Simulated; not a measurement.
# H₂ on a TaN(100) slab cut from the Fm-3m phase: a line through a two-coordinate scan, part 4 of 4

Aim: follow the energy of H₂ on a TaN(100) slab cut from the Fm-3m phase (24 atoms of substrate and one adsorbate in a 2 × 2 cell) along one coordinate, height of the H2 axis above the plane of N21, with the other held at distance H25-H26 = 0.919 Å.

DFT PBE, scalar-relativistic, plane waves, PAW. The steps go on from the part before.

### 11 Point (0.919 Å, 3.60 Å)

Contents of input.yaml:

```yaml
crystal:
  lattice:
    - [6.246962505, 0.0, 0.0]
    - [0.0, 6.246962505, 0.0]
    - [0.0, 0.0, 22.5917515851]
  atoms:
    - { symbol: Ta, position: [0.0, 0.0, 0.1770557712] }
    - { symbol: Ta, position: [0.0, 0.5, 0.1770557712] }
    - { symbol: Ta, position: [0.5, 0.0, 0.1770557712] }
    - { symbol: Ta, position: [0.5, 0.5, 0.1770557712] }
    - { symbol: "N", position: [0.25, 0.25, 0.1770557712] }
    - { symbol: "N", position: [0.25, 0.75, 0.1770557712] }
    - { symbol: "N", position: [0.75, 0.25, 0.1770557712] }
    - { symbol: "N", position: [0.75, 0.75, 0.1770557712] }
    - { symbol: Ta, position: [0.25, 0.25, 0.2762497865] }
    - { symbol: Ta, position: [0.25, 0.75, 0.2762497865] }
    - { symbol: Ta, position: [0.75, 0.25, 0.2762497865] }
    - { symbol: Ta, position: [0.75, 0.75, 0.2762497865] }
    - { symbol: "N", position: [0.0, 0.0, 0.2717969833] }
    - { symbol: "N", position: [0.0, 0.5, 0.2717969833] }
    - { symbol: "N", position: [0.5, 0.0, 0.2717969833] }
    - { symbol: "N", position: [0.5, 0.5, 0.2717969833] }
    - { symbol: Ta, position: [0.0, 0.0, 0.3662594426] }
    - { symbol: Ta, position: [0.0, 0.5, 0.3662594426] }
    - { symbol: Ta, position: [0.5, 0.0, 0.3662594426] }
    - { symbol: Ta, position: [0.5, 0.5, 0.3662594426] }
    - { symbol: "N", position: [0.25, 0.25, 0.3803048007] }
    - { symbol: "N", position: [0.25, 0.75, 0.3803048007] }
    - { symbol: "N", position: [0.75, 0.25, 0.3803048007] }
    - { symbol: "N", position: [0.75, 0.75, 0.3803048007] }
    - { symbol: H, position: [0.676444252, 1.0, 0.5396549948] }
    - { symbol: H, position: [0.823555748, 1.0, 0.5396549948] }
basis:
  ecutwfc: 420
kpoints:
  mp_grid: { grid: [5, 5, 1] }
hamiltonian:
  xc: pbe
scf:
  occupations: { method: gaussian, width: 0.1 }
output:
  forces: true
  eigenvalues: true
efield:
  axis: 3
  dipole_correction: true
  ramp_width: 0.04
```

The run is started by

```sh
dft run input.yaml --threads 4 --pin off --max-ram 12288MiB --backend cpu --events-out ev --progress --plain --runs-dir out
```

What it wrote:

```text
Warning: RAYON_NUM_THREADS=4 ignored (pool sized by the plan → 4); use --threads N
Engine: dft, aarch64-unknown-linux-gnu
Pseudopotentials: kind: paw
Pseudopotential: Ta, paw, valence charge 13, recommended cutoff 420 eV (normal), Ta.paw
Pseudopotential: N, paw, valence charge 5, recommended cutoff 420 eV (normal), N.paw
Pseudopotential: H, paw, valence charge 1, recommended cutoff 420 eV (normal), H.paw
Functional definition: PBE
  parameter kappa = 0.804
  parameter beta = 0.06672455060314922
  exchange = pbe_x(kappa = kappa, mu = beta*pi^2/3)
  correlation = pbe_c(beta = beta)
Crystal: 26 atoms, lattice volume = 881.633 Å³
Basis set: ecut = 420 eV, 17239 PW (Γ), exchange–correlation on 90×90×320 points (8 copies of the dense FFT grid, shifted against one another)
Bands: 135, of which v1, the nominal top of the filled ones, is band 109 counted from 1 (108 counted from 0)
Symmetry: 4 space group operations
Space group: Pmm2 (ITA 25), of the structure as read, at distance tolerance 9.6e-5 Å
k-points: 9 of 25
Non-local potential: Ta, projectors of the file, l = 0: 3, l = 1: 2, l = 2: 2, l = 3: 1
Non-local potential: N, projectors of the file, l = 0: 2, l = 1: 2, l = 2: 1
Non-local potential: H, projectors of the file, l = 0: 2, l = 1: 1
PAW form: soft (Blöchl's): semilocal exchange-correlation on the pseudo side does not see the compensation charge
PAW one-centre angular grid: Ta, 590 points (default); XC on 64 Gauss nodes
PAW one-centre angular grid: N, 110 points (default); XC on 64 Gauss nodes
PAW one-centre angular grid: H, 110 points (default); XC on 64 Gauss nodes
Initial density: superposition of atomic densities (neutral atoms: chi_scale 0, normalization atom), corrected by the library's trained network
Initial wavefunctions: pseudopotential atomic-orbital guess
Functional: x = pbe(κ = 0.804, μ = 0.2195149727645171), c = pbe(β = 0.06672455060314922)
SCF iter   1: F=—  HF=-123839.849126 eV  |F-HF|=—  |Δ(HF+E_count)|=         —  Δρ=7.63e-3  dr2=6.10e0  ethr=1.77e-3  p=0.114 e·Å  D=2.35e-2 V/Å  ΔV_dip=-0.53 eV  dr2_dipole=1.72e0  V_vac-E_F(+/−)=3.12/3.66 eV  ⟨swp⟩=9.3  Hψ=6554  notcnv=0
efield: sawtooth ramp at fractional position 0.8384 (placed from the atoms, in the widest stretch of the axis that holds none; the zero of the levels goes with the place), width 0.0400; the density the first Hamiltonian is built on has a dipole p = 0.114 e·Å; the dipole correction subtracts the counter field D = 2.35e-2 V/Å, which shifts the + side's vacuum level by -0.53 eV against the − side's; the planar-averaged density in the ramp window peaks in size at 6.4e-5 e/Å³
preconditioner: auto → LDOS  [metal: Δε(μ)=0.018 eV  Ē_g=8.753 eV  σ=0.100 eV  W_gap=0.10  n_scr=130 (ndim 8)  ℏωp=13.8 eV  f_vac=0.610  D(μ)=19.73/eV (n_scr^D=114)  β→1.0]
SCF iter   2: F=—  HF=-123839.612689 eV  |F-HF|=—  |Δ(HF+E_count)|=   2.36e-1  Δρ=2.56e-3  dr2=5.52e-1  ethr=1.77e-3  p=0.094 e·Å  D=1.94e-2 V/Å  ΔV_dip=-0.44 eV  dr2_dipole=1.66e-1  V_vac-E_F(+/−)=3.34/3.78 eV  ⟨swp⟩=1.6  Hψ=1413  notcnv=0  defer=43
SCF iter   3: F=—  HF=-123839.604230 eV  |F-HF|=—  |Δ(HF+E_count)|=   8.46e-3  Δρ=9.80e-4  dr2=3.77e-2  ethr=2.53e-4  p=0.094 e·Å  D=1.94e-2 V/Å  ΔV_dip=-0.44 eV  dr2_dipole=8.25e-3  V_vac-E_F(+/−)=3.34/3.77 eV  ⟨swp⟩=2.0  Hψ=1174  notcnv=0  defer=86
SCF iter   4: F=—  HF=-123839.604780 eV  |F-HF|=—  |Δ(HF+E_count)|=   5.50e-4  Δρ=2.73e-4  dr2=1.34e-3  ethr=1.73e-5  p=0.097 e·Å  D=1.98e-2 V/Å  ΔV_dip=-0.45 eV  dr2_dipole=7.86e-10  V_vac-E_F(+/−)=3.36/3.80 eV  ⟨swp⟩=2.0  Hψ=1498  notcnv=0  defer=86
SCF iter   5: F=—  HF=-123839.604798 eV  |F-HF|=—  |Δ(HF+E_count)|=   1.78e-5  Δρ=8.52e-5  dr2=4.06e-4  ethr=6.15e-7  p=0.097 e·Å  D=1.99e-2 V/Å  ΔV_dip=-0.45 eV  dr2_dipole=5.95e-5  V_vac-E_F(+/−)=3.36/3.81 eV  ⟨swp⟩=3.0  Hψ=1709  notcnv=0  defer=86
SCF iter   6: F=—  HF=-123839.604804 eV  |F-HF|=—  |Δ(HF+E_count)|=   6.23e-6  Δρ=3.25e-5  dr2=1.12e-4  ethr=1.86e-7  p=0.098 e·Å  D=2.01e-2 V/Å  ΔV_dip=-0.45 eV  dr2_dipole=3.48e-5  V_vac-E_F(+/−)=3.36/3.81 eV  ⟨swp⟩=2.1  Hψ=1507  notcnv=0  defer=86
SCF iter   7: F=—  HF=-123839.604765 eV  |F-HF|=—  |Δ(HF+E_count)|=   3.85e-5  Δρ=1.08e-5  dr2=8.40e-6  ethr=5.13e-8  p=0.098 e·Å  D=2.01e-2 V/Å  ΔV_dip=-0.45 eV  dr2_dipole=1.35e-6  V_vac-E_F(+/−)=3.36/3.81 eV  ⟨swp⟩=2.0  Hψ=1354  notcnv=0  defer=86
SCF iter   8: F=—  HF=-123839.604245 eV  |F-HF|=—  |Δ(HF+E_count)|=   5.21e-4  Δρ=3.28e-6  dr2=3.10e-7  ethr=3.85e-9  p=0.098 e·Å  D=2.02e-2 V/Å  ΔV_dip=-0.46 eV  dr2_dipole=4.72e-8  V_vac-E_F(+/−)=3.36/3.82 eV  ⟨swp⟩=2.8  Hψ=2040  notcnv=0  defer=86
SCF iter   9: F=-123839.604245 eV  HF=-123839.604245 eV  |F-HF|=2.43e-9  |Δ(HF+E_count)|=   1.13e-7  Δρ=1.09e-6  dr2=1.91e-8  ethr=4.59e-11  p=0.098 e·Å  D=2.02e-2 V/Å  ΔV_dip=-0.46 eV  dr2_dipole=2.03e-11  V_vac-E_F(+/−)=3.36/3.82 eV  ⟨swp⟩=18.3  Hψ=6914  notcnv=0
SCF 1 converged in 9 iterations: F = -123839.604245 eV  dr2 = 1.91e-8
SCF converged after 9 iterations
Free energy (F): -123839.604245 eV
Harris-Foulkes:  -123839.604245 eV  (|F-HF|=2.43e-9)
Internal energy: -123839.499229 eV  (E = F + TS)
E sigma→0 (E₀):  -123839.551737 eV
Entropy (-TS):   -0.105016 eV (-4.039 meV/atom)
Fermi energy:    3.818249 eV
Dipole field:    D = 0.020157 V/Å  (p = 0.098208 e·Å, saw-weighted, corrected)
Work function:   Φ+ = 3.3609 eV   Φ− = 3.8162 eV
Levels:          The Fermi level and band energies are counted from a zero that moves with the ramp; work functions are not
--- Per-component energies (eV) ---
  E_band       = -4294.838687
  E_kinetic    = 5971.785810
  E_local      = -216917.187884  (includes V_loc(G=0)·N_el)
  E_nonlocal   = 716.639147
  E_hartree    = 105445.121274
  E_xc         = -3354.037337
  E_vxc        = -3380.141083  (∫ρ·V_xc dr)
  E_paw        = -102285.110963  (= ΣΔE_a)
  E_vpaw       = -1584.357287  (= ΣTr[D̂ρ^β])
  E_aug_tail   = 0.000316  (compensation charges beyond the density's cutoff)
  E_efield     = 0.000990  (sawtooth field / dipole correction)
  E_vefield    = 8.126638  (∫n·V_field dr)
  E_ewald      = 86583.289419
  E_smearing   = -0.105016  (= −TS)
  E_closure    = -0.000000  (closes the sum)
  Σ components = -123839.604245   (vs F -123839.604245, Δ=0.00e0)
--- Forces (eV/Å), atoms counted from 1 ---
  atom   1  Ta     0.00692620     0.00000000     0.74160334
  atom   2  Ta     0.00540710     0.00000000     0.73623304
  atom   3  Ta    -0.00692620     0.00000000     0.74160334
  atom   4  Ta    -0.00540710     0.00000000     0.73623304
  atom   5  N     -0.00000000     0.00040563    -0.91218740
  atom   6  N     -0.00000000    -0.00040563    -0.91218740
  atom   7  N     -0.00000000    -0.00053719    -0.92407337
  atom   8  N     -0.00000000     0.00053719    -0.92407337
  atom   9  Ta    -0.00000000     0.00247931    -0.03022139
  atom  10  Ta    -0.00000000    -0.00247931    -0.03022139
  atom  11  Ta    -0.00000000     0.00337110    -0.00996227
  atom  12  Ta    -0.00000000    -0.00337110    -0.00996227
  atom  13  N      0.00071011     0.00000000    -0.07331839
  atom  14  N     -0.00139851     0.00000000    -0.07576587
  atom  15  N     -0.00071011     0.00000000    -0.07331839
  atom  16  N      0.00139851     0.00000000    -0.07576587
  atom  17  Ta     0.01097186     0.00000000     0.27614629
  atom  18  Ta     0.00687375     0.00000000     0.29746731
  atom  19  Ta    -0.01097186     0.00000000     0.27614629
  atom  20  Ta    -0.00687375     0.00000000     0.29746731
  atom  21  N     -0.00000000    -0.00163995    -0.00751349
  atom  22  N     -0.00000000     0.00163995    -0.00751349
  atom  23  N     -0.00000000     0.00278277    -0.02753434
  atom  24  N     -0.00000000    -0.00278277    -0.02753434
  atom  25  H      3.52108862     0.00000000     0.00916743
  atom  26  H     -3.52108862     0.00000000     0.00916743
  max |Σ_I F_I| component: 8.18e-5 eV/Å
--- Band table (eV; the first three rows and the last of 9) ---
  k-point 0: bands = ["-65.6701", "-65.6524", "-65.6523", "-65.6355", "-65.4769", "-65.4556", "-65.4556", "-65.4388", "-65.2762", "-65.2630", "-65.2626", "-65.2448", "-32.5115", "-32.5114", "-32.4610", "-32.4608", "-32.3890", "-32.3890", "-32.3790", "-32.2876", "-32.2873", "-32.2480", "-32.2479", "-32.2367", "-32.2186", "-32.2122", "-32.2122", "-32.0681", "-32.0150", "-32.0148", "-31.9606", "-31.9604", "-31.9398", "-31.9396", "-31.8846", "-31.8845", "-31.8789", "-31.8788", "-31.7530", "-31.7527", "-31.7382", "-31.7250", "-31.7249", "-31.6795", "-31.6794", "-31.6739", "-31.6503", "-31.6503", "-14.3398", "-13.5900", "-12.9514", "-12.6021", "-12.6021", "-12.5887", "-12.4381", "-11.9289", "-11.4267", "-11.4267", "-10.9679", "-10.9679", "-5.7889", "-5.7887", "-5.2181", "-5.2180", "-4.2754", "-4.2751", "-3.6453", "-3.6452", "-3.5016", "-3.1144", "-3.1144", "-2.9115", "-2.9113", "-2.7603", "-2.6856", "-2.6856", "-2.5360", "-2.1718", "-2.1718", "-2.1493", "-2.1483", "-1.9627", "-1.5846", "-1.5845", "-1.5610", "-1.5579", "-1.0790", "-1.0789", "-1.0275", "-1.0080", "-0.9957", "-0.9950", "-0.7933", "0.2151", "0.2151", "0.2537", "0.2538", "0.3623", "0.4199", "0.6419", "0.6420", "1.7055", "2.8929", "2.8929", "3.1675", "3.4024", "3.4025", "3.8330", "3.8410", "4.3095", "4.4715", "4.4920", "4.7511", "4.7512", "4.8955", "4.8962", "5.1545", "5.1678", "5.1679", "5.2203", "5.2404", "5.2491", "5.4059", "5.4059", "5.6999", "5.6999", "5.7635", "5.7635", "5.9633", "5.9633", "5.9885", "5.9901", "6.0731", "6.0761", "6.0871"]
  k-point 1: bands = ["-65.6684", "-65.6540", "-65.6508", "-65.6371", "-65.4749", "-65.4577", "-65.4540", "-65.4404", "-65.2749", "-65.2642", "-65.2609", "-65.2465", "-32.4943", "-32.4822", "-32.4482", "-32.4240", "-32.3818", "-32.3759", "-32.3718", "-32.2820", "-32.2557", "-32.2538", "-32.2532", "-32.2348", "-32.2144", "-32.2094", "-32.2075", "-32.0774", "-32.0489", "-32.0074", "-31.9810", "-31.9568", "-31.9466", "-31.9358", "-31.9297", "-31.8934", "-31.8769", "-31.8762", "-31.7791", "-31.7776", "-31.7610", "-31.7246", "-31.7205", "-31.7073", "-31.6799", "-31.6554", "-31.6518", "-31.6447", "-14.1995", "-13.5038", "-12.8237", "-12.8084", "-12.7059", "-12.4598", "-12.3499", "-11.8451", "-11.5958", "-11.5330", "-11.1626", "-11.0691", "-5.5593", "-5.4914", "-5.0193", "-4.9080", "-4.0558", "-3.9439", "-3.5645", "-3.4871", "-3.4693", "-3.2517", "-3.2450", "-3.0259", "-2.9984", "-2.7804", "-2.5623", "-2.5434", "-2.4990", "-2.3788", "-2.1835", "-2.0664", "-1.9897", "-1.9651", "-1.6905", "-1.6883", "-1.6860", "-1.4834", "-1.4449", "-1.4218", "-1.3291", "-1.3071", "-0.9254", "-0.9124", "-0.7353", "-0.6093", "-0.2373", "-0.2207", "0.1969", "0.2855", "0.4302", "0.9924", "1.2682", "2.2392", "2.8629", "2.9266", "2.9750", "3.2598", "3.4143", "3.4504", "3.5970", "3.8365", "4.2188", "4.2316", "4.3961", "4.5460", "4.8149", "5.1861", "5.1883", "5.2219", "5.2687", "5.3100", "5.4004", "5.5288", "5.5753", "5.6097", "5.6116", "5.8353", "5.8812", "5.8829", "5.9108", "5.9152", "5.9461", "6.1649", "6.1881", "6.2742", "6.3743"]
  k-point 2: bands = ["-65.6641", "-65.6583", "-65.6467", "-65.6412", "-65.4696", "-65.4630", "-65.4499", "-65.4446", "-65.2716", "-65.2675", "-65.2565", "-65.2510", "-32.4485", "-32.4164", "-32.4107", "-32.3936", "-32.3857", "-32.3637", "-32.3417", "-32.2832", "-32.2700", "-32.2613", "-32.2232", "-32.2181", "-32.2028", "-32.1672", "-32.1460", "-32.1406", "-32.0776", "-32.0419", "-32.0369", "-31.9883", "-31.9650", "-31.9546", "-31.9233", "-31.8775", "-31.8582", "-31.8526", "-31.8446", "-31.8273", "-31.8179", "-31.7997", "-31.6961", "-31.6906", "-31.6825", "-31.6700", "-31.6353", "-31.6351", "-13.8148", "-13.2917", "-13.2708", "-12.9669", "-12.4757", "-12.1117", "-12.1044", "-12.0103", "-11.8004", "-11.6195", "-11.6161", "-11.3232", "-4.9247", "-4.6895", "-4.4978", "-4.2323", "-4.0555", "-3.8442", "-3.8256", "-3.5308", "-3.4741", "-3.0835", "-3.0457", "-2.9856", "-2.9648", "-2.6837", "-2.6612", "-2.5281", "-2.2613", "-2.2186", "-2.1789", "-2.0986", "-2.0394", "-2.0180", "-1.9616", "-1.9581", "-1.9284", "-1.8541", "-1.7062", "-1.6258", "-1.4714", "-1.4639", "-1.2712", "-1.2035", "-1.1338", "-1.0867", "-0.9866", "-0.6787", "-0.6696", "0.8429", "1.3102", "1.7829", "1.8204", "2.3064", "2.6086", "2.7274", "2.8789", "3.1630", "3.1797", "3.3071", "3.5195", "3.5825", "3.6144", "3.7086", "3.9716", "3.9986", "4.1853", "4.5888", "4.9795", "5.1070", "5.2206", "5.2259", "5.2941", "5.4304", "5.4517", "5.5984", "5.9346", "6.1718", "6.2245", "6.3649", "6.4294", "6.5008", "6.5432", "6.6426", "6.6480", "6.6844", "6.7065"]
  k-point 8: bands = ["-65.6581", "-65.6527", "-65.6524", "-65.6471", "-65.4628", "-65.4567", "-65.4566", "-65.4510", "-65.2669", "-65.2623", "-65.2612", "-65.2562", "-32.3705", "-32.3704", "-32.3528", "-32.3491", "-32.2968", "-32.2967", "-32.2617", "-32.2601", "-32.2593", "-32.2132", "-32.2131", "-32.2088", "-32.1621", "-32.1619", "-32.1435", "-32.1385", "-32.1267", "-32.0880", "-32.0878", "-32.0763", "-32.0146", "-31.9967", "-31.9899", "-31.9897", "-31.8671", "-31.8646", "-31.8430", "-31.8430", "-31.8088", "-31.8017", "-31.8017", "-31.7777", "-31.6565", "-31.6371", "-31.6368", "-31.6240", "-13.5107", "-13.2480", "-13.2480", "-13.2426", "-12.2265", "-12.0498", "-12.0172", "-12.0172", "-11.8254", "-11.5856", "-11.5832", "-11.5823", "-4.6042", "-4.6041", "-4.5068", "-4.1941", "-4.1940", "-4.1372", "-3.9737", "-3.9516", "-3.1529", "-3.1524", "-2.9002", "-2.8717", "-2.8205", "-2.8204", "-2.6989", "-2.6725", "-2.5903", "-2.5867", "-2.5274", "-2.4969", "-2.2629", "-1.8314", "-1.8289", "-1.7832", "-1.6364", "-1.6359", "-1.6045", "-1.6005", "-1.4015", "-1.2583", "-1.2569", "-1.0377", "-1.0104", "-0.9448", "-0.9414", "-0.8786", "-0.8750", "0.7540", "1.2876", "1.2881", "1.4737", "3.0359", "3.1549", "3.7996", "3.8003", "3.8597", "3.8648", "3.8663", "4.0500", "4.0505", "4.2500", "4.2503", "4.4043", "4.4244", "4.4771", "4.4948", "4.5725", "4.8768", "4.9722", "4.9723", "5.1368", "5.3025", "5.3312", "5.3724", "5.3747", "5.4794", "5.5077", "5.5088", "5.7798", "5.7926", "5.8680", "5.8733", "6.0145", "6.1615", "6.2792"]
```

Wall time 34 s (4 threads of Arm Neoverse V1, shared host); peak memory 2.6 GiB.

From the log: work function 3.36 eV (top face), 3.82 eV (bottom face); dipole along +c 0.098 e·Å per cell.

### 12 The line in numbers

This closing draws on all 4 parts.

| height of the H2 axis above the plane of N21 (Å) | step | energy (eV) | slope (eV per Å) |
| --- | --- | --- | --- |
| 0.77 | 3 | 3.97 | −9.9 |
| 1.09 | 4 | 1.75 | −4.5 |
| 1.41 | 6 | 0.79 | −1.8 |
| 1.73 | 7 | 0.41 | −0.8 |
| 2.05 | 8 | 0.23 | −0.4 |
| 2.60 | 9 | 0.08 | −0.2 |
| 3.00 | 10 | 0.027 | −0.1 |
| 3.60 | 11 | 0.00 | 0.0 |

Energies count from the lowest point of the line. Slopes come from the forces (and the stress, where the cell changes), not from differences of energies.

```
                                                                                  run                                                       outcome
step 5, run with mp_grid.grid [6, 6, 1], lower_state_search standard (against step 4)  -1.1 meV/atom; the largest force goes from 2.62 to 2.59 eV/Å
```

What this shows: The energy is lowest at the end of the line, 3.60 Å, so the minimum along this coordinate may lie outside the range. The highest point computed, at 0.77 Å, lies 3.97 eV above the lowest. This is one cut through a surface in two coordinates; the map's lowest point lies off it. The runs have no spin polarisation; an open-shell atom or a torn bond's fragment regains its moment more than about 2.3 Å from its partners, so points where that holds lie too high, by up to some tenths of an eV; an intact closed-shell molecule is not affected. Spin-orbit coupling is left out for Ta.
